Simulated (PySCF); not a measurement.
**From one method to the next for GaI**

What do other methods print for GaI?

Program: PySCF 2.14.0. Level of theory: each script names its method and basis. These are calculated values, not measurements.

2 further runs of the same task are left out: 1 for a known fault of the program, 1 that didn't finish.

## 1. Where the work starts

GaI: 2 atoms, charge 0, spin multiplicity 1.

Bond lengths: Ga1–I2 2.515 Å.

## 2. The base run

The input, input.py:

```python
from pyscf import gto, scf, tdscf

mol = gto.M(
    atom='Ga 0 0 0; I 0 0 2.515',
    basis='def2-svp',
    ecp={'I': 'def2-svp'},
    charge=0,
    spin=0,
    verbose=4,
)
mf = scf.UHF(mol)
mf.kernel()
td = tdscf.TDA(mf)
td.nstates = 3
td.kernel()
td.analyze(verbose=3)
mf.dip_moment()
print('orbital energies (hartree):', [e[max(0, n-3):n+3].round(4) for e, n in zip(mf.mo_energy, mol.nelec)])
```

Run with:

```
$ OMP_NUM_THREADS=1 python input.py
```

Standard output:

```text
PySCF version 2.14.0

[INPUT] verbose = 4
[INPUT] num. atoms = 2
[INPUT] num. electrons = 56
[INPUT] charge = 0
[INPUT] spin (= nelec alpha-beta = 2S) = 0
[INPUT] symmetry False subgroup None
[INPUT] Mole.unit = angstrom
[INPUT] Symbol           X                Y                Z      unit          X                Y                Z       unit  Magmom
[INPUT]  1 Ga     0.000000000000   0.000000000000   0.000000000000 AA    0.000000000000   0.000000000000   0.000000000000 Bohr   0.0
[INPUT]  2 I      0.000000000000   0.000000000000   2.515000000000 AA    0.000000000000   0.000000000000   4.752661203281 Bohr   0.0

nuclear repulsion = 163.066536168191
number of shells = 22
number of NR pGTOs = 135
number of NR cGTOs = 58
basis = def2-svp
ecp = {'I': 'def2-svp'}

******** <class 'pyscf.scf.uhf.UHF'> ********
method = UHF
initial guess = minao
damping factor = 0
level_shift factor = 0
DIIS = <class 'pyscf.scf.diis.CDIIS'>
diis_start_cycle = 1
diis_space = 8
diis_damp = 0
SCF conv_tol = 1e-09
SCF conv_tol_grad = None
SCF max_cycles = 50
direct_scf = True
direct_scf_tol = 1e-13
number electrons alpha = 28  beta = 28
Set gradient conv threshold to 3.16228e-05
init E= -2187.258901473
[... the frontier-level lines of each cycle are left out ...]
cycle= 1 E= -2218.54234908073  delta_E= -31.3  |g|= 1.59  |ddm|= 5.43
cycle= 2 E= -2218.21300407398  delta_E= 0.329  |g|= 1.39  |ddm|= 4.16
cycle= 3 E= -2219.63528644687  delta_E= -1.42  |g|= 0.297  |ddm|= 2.24
cycle= 4 E= -2219.71467354969  delta_E= -0.0794  |g|= 0.0812  |ddm|= 0.66
cycle= 5 E= -2219.71958980955  delta_E= -0.00492  |g|= 0.0318  |ddm|= 0.169
cycle= 6 E= -2219.72051259649  delta_E= -0.000923  |g|= 0.00884  |ddm|= 0.0722
cycle= 7 E= -2219.7206805813  delta_E= -0.000168  |g|= 0.00294  |ddm|= 0.0334
cycle= 8 E= -2219.72070423548  delta_E= -2.37e-05  |g|= 0.000944  |ddm|= 0.013
cycle= 9 E= -2219.72070667478  delta_E= -2.44e-06  |g|= 0.000189  |ddm|= 0.00422
cycle= 10 E= -2219.72070675859  delta_E= -8.38e-08  |g|= 2.88e-05  |ddm|= 0.000838
cycle= 11 E= -2219.72070675985  delta_E= -1.26e-09  |g|= 5.33e-06  |ddm|= 0.000102
cycle= 12 E= -2219.7207067599  delta_E= -4.91e-11  |g|= 1.45e-06  |ddm|= 2.07e-05
Extra cycle  E= -2219.7207067599  delta_E= -2.27e-12  |g|= 9.42e-07  |ddm|= 4.82e-06
converged SCF energy = -2219.7207067599  <S^2> = 6.530243e-11  2S+1 = 1

******** <class 'pyscf.tdscf.uhf.TDA'> for <class 'pyscf.scf.uhf.UHF'> ********
nstates = 3
deg_eia_thresh = 1.000e-03
wfnsym = None
conv_tol = 1e-05
eigh lindep = 1e-12
eigh level_shift = 0
eigh max_cycle = 100

Excitation energies (eV)
[2.46594984 2.46594984 4.33670526]

** Excitation energies and oscillator strengths **
Excited State   1:      2.46595 eV    502.78 nm  f=0.0000
Excited State   2:      2.46595 eV    502.78 nm  f=0.0000
Excited State   3:      4.33671 eV    285.89 nm  f=0.1181
Dipole moment(X, Y, Z, Debye): -0.00000, -0.00000, -2.09750
orbital energies (hartree): [array([-0.3697, -0.3697, -0.3248,  0.029 ,  0.029 ,  0.1174]), array([-0.3697, -0.3697, -0.3248,  0.029 ,  0.029 ,  0.1174])]
```

It took 2.3 s on 1 thread of Intel Xeon 6975P-C, shared host; peak memory 0.13 GiB.

It gives: E(SCF) = -2219.720707 Eh, 12 cycles, μ = 2.10 D, excitations 2.47, 2.47, 4.34 eV.

The bond length is a typed value, not an optimised one.

Spectrum from the printed roots.

```json
{"excitation energy (eV)": "4.34", "relative intensity": "100"}
```

## 3. Number of roots 2

Edit 1 changes number of roots: 3 → 2.

input.py: that of step 2 with these lines changed.

```diff
@@ -13,3 +13,3 @@
 td = tdscf.TDA(mf)
-td.nstates = 3
+td.nstates = 2
 td.kernel()
```

Run with:

```
$ OMP_NUM_THREADS=1 python input.py
```

Standard output:

```text
[... 36 set-up lines left out, the same as in an earlier log ...]
init E= -2187.258901473
[... the frontier-level lines of each cycle are left out ...]
cycle= 1 E= -2218.54234908073  delta_E= -31.3  |g|= 1.59  |ddm|= 5.43
cycle= 2 E= -2218.21300407398  delta_E= 0.329  |g|= 1.39  |ddm|= 4.16
cycle= 3 E= -2219.63528644687  delta_E= -1.42  |g|= 0.297  |ddm|= 2.24
cycle= 4 E= -2219.71467354969  delta_E= -0.0794  |g|= 0.0812  |ddm|= 0.66
cycle= 5 E= -2219.71958980955  delta_E= -0.00492  |g|= 0.0318  |ddm|= 0.169
cycle= 6 E= -2219.72051259649  delta_E= -0.000923  |g|= 0.00884  |ddm|= 0.0722
cycle= 7 E= -2219.7206805813  delta_E= -0.000168  |g|= 0.00294  |ddm|= 0.0334
cycle= 8 E= -2219.72070423548  delta_E= -2.37e-05  |g|= 0.000944  |ddm|= 0.013
cycle= 9 E= -2219.72070667478  delta_E= -2.44e-06  |g|= 0.000189  |ddm|= 0.00422
cycle= 10 E= -2219.72070675859  delta_E= -8.38e-08  |g|= 2.88e-05  |ddm|= 0.000838
cycle= 11 E= -2219.72070675985  delta_E= -1.26e-09  |g|= 5.33e-06  |ddm|= 0.000102
cycle= 12 E= -2219.7207067599  delta_E= -4.91e-11  |g|= 1.45e-06  |ddm|= 2.07e-05
Extra cycle  E= -2219.7207067599  delta_E= -2.27e-12  |g|= 9.42e-07  |ddm|= 4.82e-06
converged SCF energy = -2219.7207067599  <S^2> = 6.530243e-11  2S+1 = 1

******** <class 'pyscf.tdscf.uhf.TDA'> for <class 'pyscf.scf.uhf.UHF'> ********
nstates = 2
deg_eia_thresh = 1.000e-03
wfnsym = None
conv_tol = 1e-05
eigh lindep = 1e-12
eigh level_shift = 0
eigh max_cycle = 100

Excitation energies (eV)
[2.46594984 2.46594984]

** Excitation energies and oscillator strengths **
Excited State   1:      2.46595 eV    502.78 nm  f=0.0000
Excited State   2:      2.46595 eV    502.78 nm  f=0.0000
Dipole moment(X, Y, Z, Debye): -0.00000, -0.00000, -2.09750
orbital energies (hartree): [array([-0.3697, -0.3697, -0.3248,  0.029 ,  0.029 ,  0.1174]), array([-0.3697, -0.3697, -0.3248,  0.029 ,  0.029 ,  0.1174])]
```

Run time: 2 s. Hardware: 1 thread of Intel Xeon 6975P-C, shared host.

This run: E(SCF) = -2219.720707 Eh (no change), 12 cycles, μ = 2.10 D, excitations 2.47, 2.47 eV.

## 4. Olyp (UKS)

Edit 2 changes functional: none (Hartree–Fock) → olyp; SCF type: UHF → UKS; step after the SCF: tda → analyze.

input.py: that of step 2 with these lines changed.

```diff
@@ -1,2 +1,2 @@
-from pyscf import gto, scf, tdscf
+from pyscf import gto, dft
 
@@ -10,8 +10,5 @@
 )
-mf = scf.UHF(mol)
+mf = dft.UKS(mol, xc='olyp')
 mf.kernel()
-td = tdscf.TDA(mf)
-td.nstates = 3
-td.kernel()
-td.analyze(verbose=3)
+mf.mulliken_pop()
 mf.dip_moment()
```

Run with:

```
$ OMP_NUM_THREADS=1 python input.py
```

Standard output:

```text
[... 20 set-up lines left out, the same as in an earlier log ...]
******** <class 'pyscf.dft.uks.UKS'> ********
method = UKS
[... 13 set-up lines left out, the same as in an earlier log ...]
XC library pyscf.dft.libxc version 7.0.0
    S. Lehtola, C. Steigemann, M. J.T. Oliveira, and M. A.L. Marques.,  SoftwareX 7, 1–5 (2018)
XC functionals = olyp
    N. C. Handy and A. J. Cohen.,  Mol. Phys. 99, 403 (2001)
    C. Lee, W. Yang, and R. G. Parr.,  Phys. Rev. B 37, 785 (1988)
    B. Miehlich, A. Savin, H. Stoll, and H. Preuss.,  Chem. Phys. Lett. 157, 200 (1989)
radial grids:
    Treutler-Ahlrichs [JCP 102, 346 (1995); DOI:10.1063/1.469408] (M4) radial grids
[... 1 set-up line left out, the same as in an earlier log ...]
becke partition: Becke, JCP 88, 2547 (1988); DOI:10.1063/1.454033
pruning grids: <function nwchem_prune>
grids dens level: 3
symmetrized grids: False
atomic radii adjust function: <function treutler_atomic_radii_adjust>
small_rho_cutoff = 0
[... 1 set-up line left out, the same as in an earlier log ...]
tot grids = 42864
init E= -2191.83529348069
[... the frontier-level lines of each cycle are left out ...]
cycle= 1 E= -2220.87298736393  delta_E=  -29  |g|= 2.38  |ddm|= 6.52
cycle= 2 E= -2212.7949070937  delta_E= 8.08  |g|=  3.2  |ddm|= 9.91
cycle= 3 E= -2222.35284693862  delta_E= -9.56  |g|= 0.946  |ddm|= 9.45
cycle= 4 E= -2222.57798478479  delta_E= -0.225  |g|= 0.98  |ddm|= 3.73
cycle= 5 E= -2223.19875507907  delta_E= -0.621  |g|= 0.0861  |ddm|= 1.23
cycle= 6 E= -2223.20373201659  delta_E= -0.00498  |g|= 0.0461  |ddm|= 0.307
cycle= 7 E= -2223.20581701688  delta_E= -0.00209  |g|= 0.00975  |ddm|= 0.123
cycle= 8 E= -2223.20588663197  delta_E= -6.96e-05  |g|= 0.00145  |ddm|= 0.0153
cycle= 9 E= -2223.20588868147  delta_E= -2.05e-06  |g|= 0.000259  |ddm|= 0.0034
cycle= 10 E= -2223.20588868023  delta_E= 1.24e-09  |g|= 0.000184  |ddm|= 0.000665
cycle= 11 E= -2223.20588871499  delta_E= -3.48e-08  |g|= 1.81e-05  |ddm|= 0.00039
cycle= 12 E= -2223.20588871529  delta_E= -2.93e-10  |g|= 7.2e-07  |ddm|= 4.92e-05
Extra cycle  E= -2223.20588871528  delta_E= 9.09e-13  |g|= 1.39e-06  |ddm|= 3.92e-06
converged SCF energy = -2223.20588871528  <S^2> = -1.7763568e-14  2S+1 = 1
 ** Mulliken pop       alpha | beta **
pop of  0 Ga 1s        0.99998 | 0.99998
pop of  0 Ga 2s        0.99988 | 0.99988
pop of  0 Ga 3s        0.99846 | 0.99846
pop of  0 Ga 4s        0.78620 | 0.78620
pop of  0 Ga 5s        0.20426 | 0.20426
pop of  0 Ga 2px       0.99958 | 0.99958
pop of  0 Ga 2py       0.99958 | 0.99958
pop of  0 Ga 2pz       0.99957 | 0.99957
pop of  0 Ga 3px       0.99619 | 0.99619
pop of  0 Ga 3py       0.99619 | 0.99619
pop of  0 Ga 3pz       0.99688 | 0.99688
pop of  0 Ga 4px       0.03163 | 0.03163
pop of  0 Ga 4py       0.03163 | 0.03163
pop of  0 Ga 4pz       0.16126 | 0.16126
pop of  0 Ga 5px       0.04005 | 0.04005
pop of  0 Ga 5py       0.04005 | 0.04005
pop of  0 Ga 5pz       0.07671 | 0.07671
pop of  0 Ga 3dxy      0.80599 | 0.80599
pop of  0 Ga 3dyz      0.80648 | 0.80648
pop of  0 Ga 3dz^2     0.80730 | 0.80730
pop of  0 Ga 3dxz      0.80648 | 0.80648
pop of  0 Ga 3dx2-y2    0.80599 | 0.80599
pop of  0 Ga 4dxy      0.17926 | 0.17926
pop of  0 Ga 4dyz      0.17840 | 0.17840
pop of  0 Ga 4dz^2     0.17888 | 0.17888
pop of  0 Ga 4dxz      0.17840 | 0.17840
pop of  0 Ga 4dx2-y2    0.17926 | 0.17926
pop of  0 Ga 5dxy      0.01474 | 0.01474
pop of  0 Ga 5dyz      0.02388 | 0.02388
pop of  0 Ga 5dz^2     0.02585 | 0.02585
pop of  0 Ga 5dxz      0.02388 | 0.02388
pop of  0 Ga 5dx2-y2    0.01474 | 0.01474
pop of  1 I 4s        0.91427 | 0.91427
pop of  1 I 5s        0.11134 | 0.11134
pop of  1 I 6s        0.68437 | 0.68437
pop of  1 I 7s        0.26774 | 0.26774
pop of  1 I 4px       0.48839 | 0.48839
pop of  1 I 4py       0.48839 | 0.48839
pop of  1 I 4pz       0.49038 | 0.49038
pop of  1 I 5px       0.52090 | 0.52090
pop of  1 I 5py       0.52090 | 0.52090
pop of  1 I 5pz       0.51818 | 0.51818
pop of  1 I 6px       0.45357 | 0.45357
pop of  1 I 6py       0.45357 | 0.45357
pop of  1 I 6pz       0.42733 | 0.42733
pop of  1 I 7px       0.45926 | 0.45926
pop of  1 I 7py       0.45926 | 0.45926
pop of  1 I 7pz       0.34504 | 0.34504
pop of  1 I 4dxy      0.97992 | 0.97992
pop of  1 I 4dyz      0.97942 | 0.97942
pop of  1 I 4dz^2     0.97909 | 0.97909
pop of  1 I 4dxz      0.97942 | 0.97942
pop of  1 I 4dx2-y2    0.97992 | 0.97992
pop of  1 I 5dxy      0.02008 | 0.02008
pop of  1 I 5dyz      0.02224 | 0.02224
pop of  1 I 5dz^2     0.02704 | 0.02704
pop of  1 I 5dxz      0.02224 | 0.02224
pop of  1 I 5dx2-y2    0.02008 | 0.02008
In total            28.00000 | 28.00000
 ** Mulliken atomic charges   ( Nelec_alpha | Nelec_beta ) **
charge of  0Ga =      0.22470  (    15.38765     15.38765 )
charge of  1I =     -0.22470  (    12.61235     12.61235 )
Dipole moment(X, Y, Z, Debye):  0.00000,  0.00000, -1.67031
orbital energies (hartree): [array([-0.2325, -0.2325, -0.213 , -0.082 , -0.082 , -0.0008]), array([-0.2325, -0.2325, -0.213 , -0.082 , -0.082 , -0.0008])]
```

Run time: 2.8 s. Hardware: 1 thread of Intel Xeon 6975P-C, shared host; peak memory 0.22 GiB.

This run: E(SCF) = -2223.205889 Eh, 12 cycles, μ = 1.67 D.

## 5. SCF alone

Edit 3 changes step after the SCF: tda → none.

input.py: that of step 2 with these lines changed.

```diff
@@ -1,2 +1,2 @@
-from pyscf import gto, scf, tdscf
+from pyscf import gto, scf
 
@@ -12,6 +12,2 @@
 mf.kernel()
-td = tdscf.TDA(mf)
-td.nstates = 3
-td.kernel()
-td.analyze(verbose=3)
 mf.dip_moment()
```

Run with:

```
$ OMP_NUM_THREADS=1 python input.py
```

Standard output:

```text
[... 36 set-up lines left out, the same as in an earlier log ...]
init E= -2187.258901473
[... the frontier-level lines of each cycle are left out ...]
cycle= 1 E= -2218.54234908073  delta_E= -31.3  |g|= 1.59  |ddm|= 5.43
cycle= 2 E= -2218.21300407398  delta_E= 0.329  |g|= 1.39  |ddm|= 4.16
cycle= 3 E= -2219.63528644687  delta_E= -1.42  |g|= 0.297  |ddm|= 2.24
cycle= 4 E= -2219.71467354969  delta_E= -0.0794  |g|= 0.0812  |ddm|= 0.66
cycle= 5 E= -2219.71958980955  delta_E= -0.00492  |g|= 0.0318  |ddm|= 0.169
cycle= 6 E= -2219.72051259649  delta_E= -0.000923  |g|= 0.00884  |ddm|= 0.0722
cycle= 7 E= -2219.7206805813  delta_E= -0.000168  |g|= 0.00294  |ddm|= 0.0334
cycle= 8 E= -2219.72070423548  delta_E= -2.37e-05  |g|= 0.000944  |ddm|= 0.013
cycle= 9 E= -2219.72070667478  delta_E= -2.44e-06  |g|= 0.000189  |ddm|= 0.00422
cycle= 10 E= -2219.72070675859  delta_E= -8.38e-08  |g|= 2.88e-05  |ddm|= 0.000838
cycle= 11 E= -2219.72070675985  delta_E= -1.26e-09  |g|= 5.33e-06  |ddm|= 0.000102
cycle= 12 E= -2219.7207067599  delta_E= -4.91e-11  |g|= 1.45e-06  |ddm|= 2.07e-05
Extra cycle  E= -2219.7207067599  delta_E= -2.27e-12  |g|= 9.42e-07  |ddm|= 4.82e-06
converged SCF energy = -2219.7207067599  <S^2> = 6.530243e-11  2S+1 = 1
Dipole moment(X, Y, Z, Debye): -0.00000, -0.00000, -2.09750
orbital energies (hartree): [array([-0.3697, -0.3697, -0.3248,  0.029 ,  0.029 ,  0.1174]), array([-0.3697, -0.3697, -0.3248,  0.029 ,  0.029 ,  0.1174])]
```

Run time: 0.77 s. Hardware: 1 thread of Intel Xeon 6975P-C, shared host.

This run: E(SCF) = -2219.720707 Eh (no change), 12 cycles, μ = 2.10 D.

(Continued in part 2 of 2.)
